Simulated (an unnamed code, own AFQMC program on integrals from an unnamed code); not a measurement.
# AlGaSiH (quartet): AFQMC on the coupled-cluster ladder at distance Al2–Si3 = 6.529 Å, cc-pVDZ, part 2 of 2

unnamed code, Gaussian basis, and an in-house AFQMC program on its integrals; all values are calculated; cc-pVDZ, frozen cores. Earlier steps stand in the parts before.

### Step 9. CCSDT(Q) on UHF

in.yaml reads:

```yaml
crystal:
  periodic: [false, false, false]
  atoms:
    - {symbol: Ga, position_ang: [0.000000, -0.368789, 3.313859]}
    - {symbol: Al, position_ang: [0.000002, -0.527621, 0.676529]}
    - {symbol: Si, position_ang: [-0.000006, 0.035002, -5.828185]}
    - {symbol: H, position_ang: [0.000004, 0.861408, 1.837797]}
basis:
  gaussian: {orbitals: cc-pVDZ}
magnetization: {spin_polarized: true, initial_magnetization: 3}
correlation: {method: ccsdt_q, electrons: outside_noble_gas}
```

Command:

```console
$ dft run in.yaml --threads 1 --pin off --events-out ev --progress --plain --max-ram 1843MiB
```

The program printed:

```text
Functional definition: HF
  name "HF"
  cite "Fock, Z. Phys. 61, 126 (1930) doi:10.1007/BF01340294"
  parent pbe
  exchange = exact_x
  correlation = 0
1299 factors; integrals over basis functions are off by at most 2.0e-7 eV
mean field evaluation 1: about -66786.3939 eV, gradient 8.3e0 eV
mean field evaluation 2: about -66786.3969 eV, gradient 8.3e0 eV
mean field evaluation 4: about -66786.9555 eV, gradient 5.1e0 eV
mean field evaluation 8: about -66787.8926 eV, gradient 4.1e0 eV
mean field evaluation 16: about -66790.7860 eV, gradient 1.5e-2 eV
mean field evaluation 32: about -66790.7954 eV, gradient 4.4e-9 eV
mean field evaluation 64: about -66788.0709 eV, gradient 2.0e0 eV
mean field evaluation 96: about -66790.7931 eV, gradient 4.5e-2 eV
mean field evaluation 128: about -66790.7954 eV, gradient 1.3e-2 eV
mean field evaluation 160: about -66790.7833 eV, gradient 4.2e-1 eV
mean field evaluation 192: about -66790.7926 eV, gradient 1.2e-2 eV
mean field evaluation 224: about -66790.4616 eV, gradient 1.1e0 eV
mean field evaluation 256: about -66788.8112 eV, gradient 2.7e0 eV
mean field evaluation 288: about -66789.2777 eV, gradient 1.3e0 eV
mean field evaluation 320: about -66790.7858 eV, gradient 4.1e-4 eV
mean field evaluation 352: about -66790.5187 eV, gradient 6.6e-3 eV
mean field evaluation 384: about -66790.5243 eV, gradient 4.7e-2 eV
mean field evaluation 416: about -66790.2527 eV, gradient 3.1e0 eV
mean field evaluation 448: about -66790.5237 eV, gradient 1.9e-1 eV
mean field evaluation 480: about -66788.7961 eV, gradient 7.7e-3 eV
mean field evaluation 512: about -66788.7997 eV, gradient 7.0e-2 eV
mean field evaluation 544: about -66788.7993 eV, gradient 5.9e-4 eV
mean field evaluation 576: about -66788.7997 eV, gradient 3.0e-2 eV
mean field evaluation 608: about -66788.5573 eV, gradient 4.3e-3 eV
mean field evaluation 640: about -66788.5592 eV, gradient 6.3e-2 eV
mean field evaluation 672: about -66788.5591 eV, gradient 7.1e-3 eV
mean field evaluation 704: about -66788.5463 eV, gradient 6.7e-1 eV
mean field evaluation 736: about -66788.4450 eV, gradient 4.8e-3 eV
mean field evaluation 768: about -66788.4508 eV, gradient 1.4e-2 eV
mean field evaluation 800: about -66788.4483 eV, gradient 2.6e-3 eV
mean field evaluation 832: about -66788.3786 eV, gradient 3.2e-3 eV
mean field evaluation 864: about -66788.0243 eV, gradient 1.7e0 eV
mean field evaluation 896: about -66788.0177 eV, gradient 9.9e-1 eV
mean field evaluation 928: about -66788.0900 eV, gradient 1.5e-4 eV
mean field evaluation 960: about -66788.5248 eV, gradient 1.8e0 eV
mean field evaluation 992: about -66788.2481 eV, gradient 6.4e-1 eV
mean field evaluation 1024: about -66790.7800 eV, gradient 2.6e-2 eV
mean field -66790.79537852 eV, -2454.5164577335 hartree, gradient 4.4e-9 eV, S^2 3.837909; 29 other end points of the search recorded, 0 dependent functions left out
determinant -66790.79537852 eV, -2454.5164577335 hartree, with singles and doubles -66795.99585590 eV, -2454.7075717522 hartree
determinant -66790.78584693 eV, -2454.5161074541 hartree, with singles and doubles -66795.98839866 eV, -2454.7072977036 hartree
determinant -66790.78466057 eV, -2454.5160638562 hartree, with singles and doubles -66795.98744274 eV, -2454.7072625744 hartree
determinant -66790.52450772 eV, -2454.5065034152 hartree, with singles and doubles -66795.90895183 eV, -2454.7043780864 hartree
determinant -66790.52383517 eV, -2454.5064786994 hartree, with singles and doubles -66795.90857996 eV, -2454.7043644206 hartree
determinant -66788.80019280 eV, -2454.4431360107 hartree, with singles and doubles -66793.83579260 eV, -2454.6281908902 hartree
determinant -66788.79931185 eV, -2454.4431036364 hartree, with singles and doubles -66793.83524016 eV, -2454.6281705883 hartree
determinant -66788.55927213 eV, -2454.4342823393 hartree, with singles and doubles -66793.57891527 eV, -2454.6187508223 hartree
determinant -66788.55927201 eV, -2454.4342823349 hartree, with singles and doubles -66793.57892446 eV, -2454.6187511599 hartree
determinant -66788.55781097 eV, -2454.4342286427 hartree, with singles and doubles -66793.57770168 eV, -2454.6187062237 hartree
determinant -66788.45126506 eV, -2454.4303131526 hartree, with singles and doubles -66793.82867858 eV, -2454.6279294547 hartree
determinant -66788.44833577 eV, -2454.4302055033 hartree, with singles and doubles -66793.82576640 eV, -2454.6278224339 hartree
determinant -66788.44442097 eV, -2454.4300616369 hartree, with singles and doubles -66793.82107610 eV, -2454.6276500688 hartree
determinant -66788.37847047 eV, -2454.4276380009 hartree, with singles and doubles -66793.23860007 eV, -2454.6062444693 hartree
determinant -66788.24020591 eV, -2454.4225568720 hartree, with singles and doubles -66794.62372082 eV, -2454.6571467180 hartree
determinant -66788.09004141 eV, -2454.4170384284 hartree, with singles and doubles -66793.71592465 eV, -2454.6237858240 hartree
determinant -66790.79537852 eV, -2454.5164577335 hartree, with singles and doubles -66795.99535287 eV, -2454.7075532661 hartree
determinant -66790.78584693 eV, -2454.5161074541 hartree, with singles and doubles -66795.98791989 eV, -2454.7072801092 hartree
determinant -66790.78466057 eV, -2454.5160638562 hartree, with singles and doubles -66795.98696186 eV, -2454.7072449024 hartree
determinant -66790.52450772 eV, -2454.5065034152 hartree, with singles and doubles -66795.91240289 eV, -2454.7045049107 hartree
determinant -66790.52383517 eV, -2454.5064786994 hartree, with singles and doubles -66795.91204941 eV, -2454.7044919205 hartree
24 core orbitals not correlated: weight in the atoms' cores, before any rotation towards them, 1.000 or more for the frozen orbitals, at most 0.001 for the correlated occupied ones
reference -66790.79537852 eV, -2454.5164577335 hartree; 7, 4 occupied and 37, 40 virtual orbitals, 1299 factors
second order -3.74780484 eV of doubles, -0.00000000 eV of singles
cycle   1  -4.69033479 eV  change   -9.4e-1 eV  update   1.1e-1
cycle   2  -5.30355660 eV  change   -6.1e-1 eV  update   5.4e-2
cycle   3  -5.36778061 eV  change   -6.4e-2 eV  update   2.0e-2
cycle   4  -5.38579053 eV  change   -1.8e-2 eV  update   9.7e-3
cycle   5  -5.38492810 eV  change    8.6e-4 eV  update   3.7e-3
cycle   6  -5.38242343 eV  change    2.5e-3 eV  update   1.7e-3
cycle   7  -5.38315942 eV  change   -7.4e-4 eV  update   8.9e-4
cycle   8  -5.38394543 eV  change   -7.9e-4 eV  update   5.2e-4
cycle   9  -5.38415440 eV  change   -2.1e-4 eV  update   3.1e-4
cycle  10  -5.38376682 eV  change    3.9e-4 eV  update   1.9e-4
cycle  11  -5.38375702 eV  change    9.8e-6 eV  update   1.3e-4
cycle  12  -5.38377664 eV  change   -2.0e-5 eV  update   1.1e-4
cycle  13  -5.38384770 eV  change   -7.1e-5 eV  update   1.0e-4
cycle  14  -5.38392185 eV  change   -7.4e-5 eV  update   9.2e-5
cycle  15  -5.38390498 eV  change    1.7e-5 eV  update   8.5e-5
cycle  16  -5.38386209 eV  change    4.3e-5 eV  update   7.9e-5
cycle  17  -5.38382122 eV  change    4.1e-5 eV  update   7.6e-5
cycle  18  -5.38380808 eV  change    1.3e-5 eV  update   8.1e-5
cycle  19  -5.38385330 eV  change   -4.5e-5 eV  update   9.4e-5
cycle  20  -5.38388705 eV  change   -3.4e-5 eV  update   1.6e-4
cycle  21  -5.38389052 eV  change   -3.5e-6 eV  update   2.9e-4
cycle  22  -5.38388114 eV  change    9.4e-6 eV  update   2.0e-4
cycle  23  -5.38387476 eV  change    6.4e-6 eV  update   1.2e-4
cycle  24  -5.38387278 eV  change    2.0e-6 eV  update   7.1e-5
cycle  25  -5.38387349 eV  change   -7.1e-7 eV  update   3.8e-5
cycle  26  -5.38387571 eV  change   -2.2e-6 eV  update   1.9e-5
cycle  27  -5.38387688 eV  change   -1.2e-6 eV  update   1.4e-5
cycle  28  -5.38387701 eV  change   -1.3e-7 eV  update   1.4e-5
cycle  29  -5.38387665 eV  change    3.5e-7 eV  update   1.4e-5
cycle  30  -5.38387578 eV  change    8.8e-7 eV  update   1.4e-5
cycle  31  -5.38387520 eV  change    5.8e-7 eV  update   1.7e-5
cycle  32  -5.38387496 eV  change    2.4e-7 eV  update   2.7e-5
cycle  33  -5.38387544 eV  change   -4.8e-7 eV  update   3.9e-5
cycle  34  -5.38387683 eV  change   -1.4e-6 eV  update   4.8e-5
cycle  35  -5.38387876 eV  change   -1.9e-6 eV  update   5.2e-5
cycle  36  -5.38388032 eV  change   -1.6e-6 eV  update   4.7e-5
cycle  37  -5.38387970 eV  change    6.1e-7 eV  update   2.9e-5
cycle  38  -5.38387829 eV  change    1.4e-6 eV  update   1.6e-5
cycle   1  -5.38387774 eV  update   3.0e-5
cycle   2  -5.38387783 eV  change   -9.5e-8 eV  update   3.4e-5
cycle   3  -5.38387816 eV  change   -3.3e-7 eV  update   2.0e-5
cycle   4  -5.38387801 eV  change    1.5e-7 eV  update   3.9e-5
cycle   5  -5.38387757 eV  change    4.4e-7 eV  update   3.5e-5
cycle   6  -5.38387746 eV  change    1.0e-7 eV  update   4.1e-5
cycle   7  -5.38387801 eV  change   -5.5e-7 eV  update   9.2e-6
cycle   8  -5.38387848 eV  change   -4.6e-7 eV  update   9.2e-6
cycle   9  -5.38387806 eV  change    4.2e-7 eV  update   9.3e-6
cycle  10  -5.38387784 eV  change    2.2e-7 eV  update   2.1e-5
cycle  11  -5.38387705 eV  change    7.9e-7 eV  update   2.0e-5
cycle  12  -5.38387714 eV  change   -9.1e-8 eV  update   6.7e-6
cycle  13  -5.38387760 eV  change   -4.6e-7 eV  update   5.0e-6
cycle  14  -5.38387776 eV  change   -1.6e-7 eV  update   6.9e-6
cycle  15  -5.38387782 eV  change   -6.3e-8 eV  update   9.7e-6
cycle  16  -5.38387777 eV  change    4.5e-8 eV  update   9.5e-6
cycle  17  -5.38387765 eV  change    1.2e-7 eV  update   6.1e-6
cycle  18  -5.38387750 eV  change    1.6e-7 eV  update   2.3e-6
cycle  19  -5.38387713 eV  change    3.6e-7 eV  update   2.4e-6
cycle  20  -5.38387718 eV  change   -4.4e-8 eV  update   6.2e-6
cycle  21  -5.38387728 eV  change   -1.0e-7 eV  update   8.5e-6
cycle  22  -5.38387779 eV  change   -5.1e-7 eV  update   7.8e-6
cycle  23  -5.38387821 eV  change   -4.2e-7 eV  update   7.0e-6
cycle  24  -5.38387807 eV  change    1.4e-7 eV  update   5.0e-6
cycle  25  -5.38387780 eV  change    2.7e-7 eV  update   1.7e-5
cycle  26  -5.38387762 eV  change    1.8e-7 eV  update   2.7e-5
cycle  27  -5.38387747 eV  change    1.5e-7 eV  update   2.0e-5
cycle  28  -5.38387756 eV  change   -8.5e-8 eV  update   8.3e-6
cycle  29  -5.38387766 eV  change   -1.1e-7 eV  update   3.5e-6
cycle  30  -5.38387758 eV  change    8.2e-8 eV  update   4.5e-6
cycle  31  -5.38387762 eV  change   -4.1e-8 eV  update   1.2e-5
cycle  32  -5.38387761 eV  change    1.1e-8 eV  update   1.2e-5
cycle  33  -5.38387773 eV  change   -1.1e-7 eV  update   7.3e-6
cycle  34  -5.38387804 eV  change   -3.1e-7 eV  update   6.1e-6
cycle  35  -5.38387824 eV  change   -2.0e-7 eV  update   1.3e-5
cycle  36  -5.38387825 eV  change   -1.1e-8 eV  update   1.6e-5
cycle  37  -5.38387816 eV  change    8.7e-8 eV  update   1.2e-5
cycle  38  -5.38387797 eV  change    1.9e-7 eV  update   4.3e-6
cycle  39  -5.38387781 eV  change    1.6e-7 eV  update   1.6e-6
cycle  40  -5.38387775 eV  change    6.5e-8 eV  update   1.8e-6
cycle  41  -5.38387776 eV  change   -1.6e-8 eV  update   3.1e-6
cycle  42  -5.38387788 eV  change   -1.1e-7 eV  update   3.1e-6
cycle  43  -5.38387799 eV  change   -1.2e-7 eV  update   2.2e-6
cycle  44  -5.38387810 eV  change   -1.1e-7 eV  update   1.9e-6
cycle  45  -5.38387812 eV  change   -2.3e-8 eV  update   3.3e-6
cycle  46  -5.38387804 eV  change    7.9e-8 eV  update   4.8e-6
cycle  47  -5.38387795 eV  change    9.5e-8 eV  update   4.3e-6
cycle  48  -5.38387784 eV  change    1.1e-7 eV  update   2.2e-6
cycle  49  -5.38387780 eV  change    4.7e-8 eV  update   1.2e-6
perturbative correction -0.00697941 eV, -0.0002564884 hartree
Total energy: -66796.18623572 eV, -2454.7145680816 hartree
```

It took 8.3 min on 1 thread of Arm Neoverse V1, shared host; peak memory 0.81 GiB.

From the report: ⟨S²⟩ of the determinant 3.838 (pure quartet: 3.75); correlation -5.3909 eV; T1 0.026; largest double amplitude 0.09.

### Step 10. Phaseless AFQMC, CISD trial on UHF

It reads the integrals that the CCSD(T) run on this determinant wrote.

Command:

```console
$ afqmc ham --method phaseless --trial cisd --walkers 60 --populations 1 --least-time 40 --time-step 0.005 --steps-per-block 50 --equilibration-blocks 40 --max-blocks 300 --target-error 0.0008 --factor-cut 1e-05 --start spin_pure --seed 458 --release-times 0.24,0.51,0.99,1.62,2.4 --release-step 0.03 --release-every 4 --taylor-order 6
```

The program printed:

```text
orbitals 44  electrons 7 4  factors 307 of 733
reference energy -2454.51645521 Eh
CCSD correlation -0.19109424 Eh in 15 cycles, weight of the determinant in the CISD state 0.8137
energy of the start -2454.704280 Eh
 block  time / (1/Eh)  mean weight  energy / Eh
     1     0.250  0.9970  -2454.701570
     2     0.500  1.0002  -2454.701306
     3     0.750  0.9993  -2454.702566
     4     1.000  0.9997  -2454.702259
     5     1.250  1.0004  -2454.703134
     6     1.500  0.9997  -2454.703660
     7     1.750  1.0001  -2454.703987
     8     2.000  0.9986  -2454.708571
     9     2.250  1.0005  -2454.708508
    10     2.500  0.9996  -2454.709323
    11     2.750  1.0007  -2454.712910
    16     4.000  1.0000  -2454.710087
    21     5.250  1.0005  -2454.712337
    26     6.500  0.9997  -2454.711590
    31     7.750  0.9977  -2454.717361
    36     9.000  1.0007  -2454.714139
    41    10.250  0.9994  -2454.711712
    46    11.500  1.0001  -2454.718479
    51    12.750  0.9989  -2454.712866
    56    14.000  1.0002  -2454.710212
    61    15.250  1.0002  -2454.713864
    66    16.500  0.9997  -2454.714616
    71    17.750  0.9990  -2454.710292
    76    19.000  1.0012  -2454.719244
    81    20.250  0.9947  -2454.710623
    86    21.500  1.0004  -2454.712885
    91    22.750  1.0003  -2454.724936
    96    24.000  0.9996  -2454.710997
   101    25.250  0.9995  -2454.711336
   106    26.500  1.0006  -2454.712816
   111    27.750  1.0009  -2454.714212
   116    29.000  1.0000  -2454.709650
   121    30.250  1.0005  -2454.710192
   126    31.500  1.0017  -2454.707148
   131    32.750  0.9988  -2454.710639
   136    34.000  1.0007  -2454.708722
   141    35.250  1.0008  -2454.709538
   146    36.500  1.0005  -2454.708662
   151    37.750  1.0011  -2454.709650
   156    39.000  0.9984  -2454.717532
   161    40.250  1.0007  -2454.712998
   166    41.500  0.9996  -2454.711538
   171    42.750  0.9989  -2454.708926
   176    44.000  1.0018  -2454.709701
   181    45.250  1.0010  -2454.713961
   186    46.500  0.9991  -2454.707724
   191    47.750  0.9995  -2454.710362
   196    49.000  0.9994  -2454.708471
blocks merged  error / Eh  count
     1  0.000283  160
     2  0.000365  80
     4  0.000472  40
     8  0.000582  20
    16  0.000709  10
released: time / (1/Eh)  energy / Eh  error  mean overlap
  0.24  -2454.712228  0.000602  1.0040
  0.51  -2454.712680  0.000549  0.9977
  0.99  -2454.713308  0.000459  0.9969
  1.62  -2454.713730  0.000512  0.9815
  2.40  -2454.714337  0.000643  0.9929
energy -2454.711843 +/- 0.000582 Eh
```

Hardware: 1 thread of Arm Neoverse V1, shared host.

Energy -66796.1121 ± 0.0158 eV. Caveats: constraint bias not in the error. The error still grows with block length (0.0128 to 0.0193 eV), so the bar may be too small.

### Step 11. Phaseless AFQMC, single-determinant trial on UHF

It reads the integrals that the CCSD(T) run on this determinant wrote.

Command:

```console
$ afqmc ham --method phaseless --trial hf --walkers 120 --populations 1 --least-time 40 --time-step 0.005 --steps-per-block 20 --equilibration-blocks 160 --max-blocks 600 --target-error 0.0024000000000000002 --factor-cut 1e-05 --start spin_pure --seed 5878 --taylor-order 6
```

The program printed:

```text
orbitals 44  electrons 7 4  factors 307 of 733
reference energy -2454.51645521 Eh
CCSD correlation -0.19109424 Eh in 15 cycles, weight of the determinant in the CISD state 0.8137
energy of the start -2454.517612 Eh
 block  time / (1/Eh)  mean weight  energy / Eh
     1     0.100  1.0008  -2454.538464
     2     0.200  1.0018  -2454.557873
     3     0.300  1.0005  -2454.573591
     4     0.400  1.0004  -2454.586001
     5     0.500  1.0006  -2454.602260
     6     0.600  1.0018  -2454.614025
     7     0.700  1.0002  -2454.624234
     8     0.800  1.0009  -2454.631625
     9     0.900  1.0006  -2454.633789
    10     1.000  1.0010  -2454.643466
    15     1.500  0.9990  -2454.675483
    29     2.900  1.0007  -2454.699087
    43     4.300  1.0007  -2454.712626
    57     5.700  0.9992  -2454.709341
    71     7.100  1.0005  -2454.728688
    85     8.500  0.9998  -2454.716946
    99     9.900  1.0012  -2454.694959
   113    11.300  1.0011  -2454.709357
   127    12.700  1.0004  -2454.694375
   141    14.100  1.0013  -2454.705588
   155    15.500  0.9999  -2454.707900
   169    16.900  1.0000  -2454.719995
   183    18.300  0.9951  -2454.709775
   197    19.700  0.9998  -2454.707068
   211    21.100  1.0012  -2454.726726
   225    22.500  1.0006  -2454.712658
   239    23.900  0.9989  -2454.687059
   253    25.300  0.9999  -2454.706858
   267    26.700  0.9997  -2454.718528
   281    28.100  0.9983  -2454.715442
   295    29.500  1.0006  -2454.689711
   309    30.900  1.0005  -2454.709698
   323    32.300  0.9990  -2454.712046
   337    33.700  0.9987  -2454.746556
   351    35.100  0.9996  -2454.718131
   365    36.500  0.9993  -2454.704936
   379    37.900  0.9983  -2454.688791
   393    39.300  1.0007  -2454.701199
   407    40.700  1.0019  -2454.691837
   421    42.100  1.0003  -2454.706929
   435    43.500  0.9988  -2454.708129
   449    44.900  1.0001  -2454.712500
   463    46.300  1.0012  -2454.711754
   477    47.700  1.0002  -2454.704167
   491    49.100  0.9994  -2454.699621
   505    50.500  1.0009  -2454.706480
   519    51.900  1.0005  -2454.714624
   533    53.300  1.0004  -2454.706200
   547    54.700  1.0004  -2454.722025
   561    56.100  1.0005  -2454.699730
   575    57.500  0.9986  -2454.701795
blocks merged  error / Eh  count
     1  0.000807  420
     2  0.001079  210
     4  0.001426  105
     8  0.001780  52
    16  0.002015  26
    32  0.002570  13
energy -2454.707692 +/- 0.002015 Eh
```

Energy -66795.9991 ± 0.0548 eV. Caveats: constraint bias not in the error. The error still grows with block length (0.0484 to 0.0699 eV), so the bar may be too small.

### Step 12. AFQMC on the ladder

On the UHF determinant, counted from CCSDT(Q) (a yardstick, not exact):

```tsv
level	energy (eV)	from CCSDT(Q) (kcal/mol)	statistical error (kcal/mol)
HF	-66790.7953	+124.32	
MP2	-66794.5431	+37.89	
CCSD	-66795.9953	+4.40	
CCSD(T)	-66796.1352	+1.18	
CCSDT(Q)	-66796.1862	0.00	
Phaseless AFQMC, CISD trial, step 0.005, 60 walkers	-66796.1121	+1.71	0.37
Phaseless AFQMC, single-determinant trial, step 0.005, 120 walkers	-66795.9991	+4.31	1.26
```

The functionals' totals stand on their own zeros and serve differences with other points: PBE -66847.100 eV; r2SCAN -66860.657 eV; PBE0 -66849.455 eV; B3LYP -66865.369 eV; wB97M-V -66858.943 eV; B2PLYP -66844.808 eV.

### Step 13. Results

This closing draws on all 2 parts.

| quantity | value |
| --- | --- |
| CCSD(T) on UHF from CCSDT(Q) | +1.18 kcal/mol |
| Phaseless AFQMC, CISD trial on UHF from CCSDT(Q) | +1.71 ± 0.37 kcal/mol |
| Phaseless AFQMC, single-determinant trial on UHF from CCSDT(Q) | +4.31 ± 1.26 kcal/mol |

In words: On UHF the phaseless walk with the CISD trial lies +1.71 kcal/mol from CCSDT(Q), 5 times its error bar. Error bars are statistical and leave out the constraint, the time step and what remains of the start.
